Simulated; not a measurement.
# The cobalt atom (quartet): the correlation ladder, def2-SVPD, part 2 of 2

Gaussian basis; def2-SVPD, core rule «outside noble gas», up to 9 orbitals frozen. The steps go on from the part before.

**8. CISDTQ**

File in.yaml:

```yaml
crystal:
  periodic: [false, false, false]
  atoms:
    - {symbol: Co, position_ang: [0.000000, 0.000000, 0.000000]}
basis:
  gaussian: {orbitals: def2-SVPD}
magnetization: {spin_polarized: false, initial_magnetization: 3}
correlation: {active_space: {ras: {orbitals: [3, 3, 19], electrons: 9, max_holes: 4, max_particles: 4}, fixed_orbitals: true}}
```

Run with:

```sh
$ dft run in.yaml --threads 1 --pin off --events-out ev --progress --plain --max-ram 2393MiB
```

The log of the run, shortened:

```text
Functional definition: HF
  name "HF"
  cite "Fock, Z. Phys. 61, 126 (1930) doi:10.1007/BF01340294"
  parent pbe
[...]
257 factors; integrals over basis functions are off by at most 8.9e-5 eV
[...]
mean field -37584.51316189 eV, -1381.2053830015 hartree, gradient 1.6e-6 eV, S^2 3.750000; 14 other end points of the search recorded, 0 dependent functions left out
reference -37584.51316189 eV, -1381.2053830015 hartree; 15, 12 occupied and 19, 22 virtual orbitals, 257 factors
state -37588.91210934 eV, -1381.3670413384 hartree
Total energy: -37588.91210934 eV, -1381.3670413384 hartree
```

Run time: 100 s. Hardware: 1 thread of Intel Xeon 6975P-C, shared host; peak memory 0.26 GiB.

From the report: 1,192,219 determinants.

**9. CASSCF and MRCISD+Q, 9 electrons in 6 orbitals**

File in.yaml:

```yaml
crystal:
  periodic: [false, false, false]
  atoms:
    - {symbol: Co, position_ang: [0.000000, 0.000000, 0.000000]}
basis:
  gaussian: {orbitals: def2-SVPD}
magnetization: {spin_polarized: false, initial_magnetization: 3}
correlation: {method: fic_mrcisd_q, electrons: outside_noble_gas, active_space: {window: {electrons: 9, orbitals: 6}, shells: [{species: Co, l: s, shell: 4}, {species: Co, l: d, shell: 3}]}}
```

Launched as before.

The log of the run, shortened:

```text
Functional definition: HF
  name "HF"
  cite "Fock, Z. Phys. 61, 126 (1930) doi:10.1007/BF01340294"
  parent pbe
[...]
349 factors; integrals over basis functions are off by at most 4.4e-8 eV
[...]
mean field -37584.51316401 eV, -1381.2053830795 hartree, gradient 2.2e-7 eV, S^2 3.750000; 13 other end points of the search recorded, 0 dependent functions left out
reference -37584.51316401 eV, -1381.2053830795 hartree; 15, 12 occupied and 19, 22 virtual orbitals, 349 factors
state -37584.51316401 eV, -1381.2053830795 hartree
contracted CI cycle   1: correlation 0.00000000 eV, 0.0000000000 hartree, residual 2.56e1 eV
contracted CI cycle   2: correlation -3.92442112 eV, -0.1442198161 hartree, residual 2.51e0 eV
contracted CI cycle   3: correlation -4.05509857 eV, -0.1490221238 hartree, residual 8.84e-1 eV
contracted CI cycle   4: correlation -4.06966867 eV, -0.1495575652 hartree, residual 2.85e-1 eV
contracted CI cycle   5: correlation -4.07055999 eV, -0.1495903204 hartree, residual 5.07e-2 eV
contracted CI cycle   6: correlation -4.07059642 eV, -0.1495916593 hartree, residual 1.05e-2 eV
contracted CI cycle   7: correlation -4.07059764 eV, -0.1495917042 hartree, residual 1.93e-3 eV
contracted CI cycle   8: correlation -4.07059768 eV, -0.1495917058 hartree, residual 2.88e-4 eV
state -37584.51316401 eV, -1381.2053830795 hartree; corrected -37588.87175645 eV, -1381.3655583970 hartree
Total energy: -37588.87175645 eV, -1381.3655583970 hartree
Checks for a lower state left out: starts, orbital_swaps
```

Wall time 1.6 s (1 thread of Intel Xeon 6975P-C, shared host).

From the report: 6 determinants; active occupations 2.00, 2.00, 2.00, 1.00, 1.00, 1.00.

**10. CASSCF and MRCISD+Q(relaxed), 9 electrons in 6 orbitals**

File in.yaml:

```yaml
crystal:
  periodic: [false, false, false]
  atoms:
    - {symbol: Co, position_ang: [0.000000, 0.000000, 0.000000]}
basis:
  gaussian: {orbitals: def2-SVPD}
magnetization: {spin_polarized: false, initial_magnetization: 3}
correlation: {method: fic_mrcisd_q_relaxed, electrons: outside_noble_gas, active_space: {window: {electrons: 9, orbitals: 6}, shells: [{species: Co, l: s, shell: 4}, {species: Co, l: d, shell: 3}]}}
```

The command is unchanged.

The log of the run, shortened:

```text
Functional definition: HF
  name "HF"
  cite "Fock, Z. Phys. 61, 126 (1930) doi:10.1007/BF01340294"
  parent pbe
[...]
349 factors; integrals over basis functions are off by at most 4.4e-8 eV
[...]
mean field -37584.51316401 eV, -1381.2053830795 hartree, gradient 2.2e-7 eV, S^2 3.750000; 13 other end points of the search recorded, 0 dependent functions left out
reference -37584.51316401 eV, -1381.2053830795 hartree; 15, 12 occupied and 19, 22 virtual orbitals, 349 factors
state -37584.51316401 eV, -1381.2053830795 hartree
contracted CI cycle   1: correlation 0.00000000 eV, 0.0000000000 hartree, residual 2.56e1 eV
contracted CI cycle   2: correlation -3.92442112 eV, -0.1442198161 hartree, residual 2.51e0 eV
contracted CI cycle   3: correlation -4.05509957 eV, -0.1490221605 hartree, residual 8.84e-1 eV
contracted CI cycle   4: correlation -4.06967025 eV, -0.1495576231 hartree, residual 2.85e-1 eV
contracted CI cycle   5: correlation -4.07056153 eV, -0.1495903771 hartree, residual 5.07e-2 eV
contracted CI cycle   6: correlation -4.07059796 eV, -0.1495917160 hartree, residual 1.05e-2 eV
contracted CI cycle   7: correlation -4.07059919 eV, -0.1495917610 hartree, residual 1.93e-3 eV
contracted CI cycle   8: correlation -4.07059923 eV, -0.1495917626 hartree, residual 2.86e-4 eV
state -37584.51316401 eV, -1381.2053830795 hartree; corrected -37588.87175839 eV, -1381.3655584684 hartree
Total energy: -37588.87175839 eV, -1381.3655584684 hartree
Checks for a lower state left out: starts, orbital_swaps
```

Wall time 1.6 s (1 thread of Intel Xeon 6975P-C, shared host).

From the report: 6 determinants; active occupations 2.00, 2.00, 2.00, 1.00, 1.00, 1.00.

**11. CASSCF and NEVPT4(SD), 9 electrons in 6 orbitals**

File in.yaml:

```yaml
crystal:
  periodic: [false, false, false]
  atoms:
    - {symbol: Co, position_ang: [0.000000, 0.000000, 0.000000]}
basis:
  gaussian: {orbitals: def2-SVPD}
magnetization: {spin_polarized: false, initial_magnetization: 3}
correlation: {method: fic_nevpt4_sd, electrons: outside_noble_gas, active_space: {window: {electrons: 9, orbitals: 6}, shells: [{species: Co, l: s, shell: 4}, {species: Co, l: d, shell: 3}]}}
```

The command is unchanged.

The log of the run, shortened:

```text
Functional definition: HF
  name "HF"
  cite "Fock, Z. Phys. 61, 126 (1930) doi:10.1007/BF01340294"
  parent pbe
[...]
349 factors; integrals over basis functions are off by at most 4.4e-8 eV
[...]
mean field -37584.51316401 eV, -1381.2053830795 hartree, gradient 2.2e-7 eV, S^2 3.750000; 13 other end points of the search recorded, 0 dependent functions left out
reference -37584.51316401 eV, -1381.2053830795 hartree; 15, 12 occupied and 19, 22 virtual orbitals, 349 factors
state -37584.51316401 eV, -1381.2053830795 hartree
state -37584.51316401 eV, -1381.2053830795 hartree; corrected -37588.68936918 eV, -1381.3588557888 hartree
Total energy: -37588.68936918 eV, -1381.3588557888 hartree
Checks for a lower state left out: starts, orbital_swaps
```

Run time: 1.6 s. Hardware: 1 thread of Intel Xeon 6975P-C, shared host.

From the report: 6 determinants; active occupations 2.00, 2.00, 2.00, 1.00, 1.00, 1.00.

**12. CASSCF and NEVPT2, 9 electrons in 6 orbitals**

File in.yaml:

```yaml
crystal:
  periodic: [false, false, false]
  atoms:
    - {symbol: Co, position_ang: [0.000000, 0.000000, 0.000000]}
basis:
  gaussian: {orbitals: def2-SVPD}
magnetization: {spin_polarized: false, initial_magnetization: 3}
correlation: {method: sc_nevpt2, electrons: outside_noble_gas, active_space: {window: {electrons: 9, orbitals: 6}, shells: [{species: Co, l: s, shell: 4}, {species: Co, l: d, shell: 3}]}}
```

Launched as before.

The log of the run, shortened:

```text
Functional definition: HF
  name "HF"
  cite "Fock, Z. Phys. 61, 126 (1930) doi:10.1007/BF01340294"
  parent pbe
[...]
349 factors; integrals over basis functions are off by at most 4.4e-8 eV
[...]
mean field -37584.51316401 eV, -1381.2053830795 hartree, gradient 2.2e-7 eV, S^2 3.750000; 13 other end points of the search recorded, 0 dependent functions left out
reference -37584.51316401 eV, -1381.2053830795 hartree; 15, 12 occupied and 19, 22 virtual orbitals, 349 factors
state -37584.51316401 eV, -1381.2053830795 hartree
state -37584.51316401 eV, -1381.2053830795 hartree; corrected -37587.82772701 eV, -1381.3271910230 hartree
Total energy: -37587.82772701 eV, -1381.3271910230 hartree
Checks for a lower state left out: starts, orbital_swaps
```

Wall time 1.4 s (1 thread of Intel Xeon 6975P-C, shared host).

From the report: 6 determinants; active occupations 2.00, 2.00, 2.00, 1.00, 1.00, 1.00.

**13. Natural occupations**

Natural occupations of the CASSCF valence state about the gap (report; correlated orbitals 1 to 6): 2.000, 2.000, 2.000, 1.000, 1.000, 1.000. The count of effectively unpaired electrons, Σ n²(2 − n)², is 3.00; a single determinant of this spin has 3.

**14. The ladder**

No level here is safe as a reference; RCCSDT(Q) serves as a yardstick only. Rows without a time come out of other runs: HF, MP2 and CCSD of CCSD(T), CCSDT of CCSDT(Q), CASSCF and MRCISD of the multireference runs.

Differences are taken before rounding.

```csv
method,energy from the lowest RHF (kJ/mol),from RCCSDT(Q) (kJ/mol),time
RHF,0.0,+425.6,
UHF,-15.2,+410.4,
RMP2,-378.9,+46.8,
UMP2,-390.3,+35.3,
CISD,-393.0,+32.6,2 s
RCCSD,-415.2,+10.4,
UCCSD,-425.3,+0.3,
RCCSD(T),-425.7,-0.1,3 s
UCCSD(T),-435.6,-10.0,3.4 s
RCCSDT,-426.4,-0.8,
UCCSDT,-436.4,-10.8,
CISDTQ,-424.4,+1.2,100 s
RCCSDT(Q),-425.6,0,6 s
UCCSDT(Q),-435.6,-10.0,5.5 s
CASSCF valence,0.0,+425.6,
NEVPT2 valence,-319.8,+105.8,1.4 s
NEVPT4(SD) valence,-402.9,+22.7,1.6 s
MRCISD valence,-392.8,+32.9,
MRCISD+Q valence,-420.5,+5.1,1.6 s
MRCISD+Q(relaxed) valence,-420.5,+5.1,1.6 s
```

Among the levels timed on like hardware and quicker than the yardstick, those that no quicker one beats, quickest first: NEVPT2 valence (1.4 s, +105.8 kJ/mol); MRCISD+Q valence (1.6 s, +5.1 kJ/mol); MRCISD+Q(relaxed) valence (1.6 s, +5.1 kJ/mol); RCCSD(T) (3 s, -0.1 kJ/mol).

**15. Summary of results**

The summary covers parts 1 to 2.

| quantity | value |
| --- | --- |
| RCCSDT(Q) below the RHF energy | -4.4112 eV |
| RMP2 from RCCSDT(Q) | +46.8 kJ/mol |
| UMP2 from RCCSDT(Q) | +35.3 kJ/mol |
| RCCSD from RCCSDT(Q) | +10.4 kJ/mol |
| RCCSD(T) from RCCSDT(Q) | -0.1 kJ/mol |
| UCCSD(T) from RCCSDT(Q) | -10.0 kJ/mol |
| UCCSDT(Q) from RCCSDT(Q) | -10.0 kJ/mol |
| NEVPT2 valence from RCCSDT(Q) | +105.8 kJ/mol |
| NEVPT4(SD) valence from RCCSDT(Q) | +22.7 kJ/mol |
| MRCISD+Q valence from RCCSDT(Q) | +5.1 kJ/mol |
| T1 diagnostic | 0.016 |
| effectively unpaired electrons | 3.00 |

What this shows: RCCSD(T) lands -0.1 kJ/mol from the yardstick (0.0 % of the correlation energy). CCSD(T) misses by -0.1 kJ/mol on the restricted determinant and by -10.0 kJ/mol on the unrestricted one; the two need not hold the same state or core. One determinant dominates.
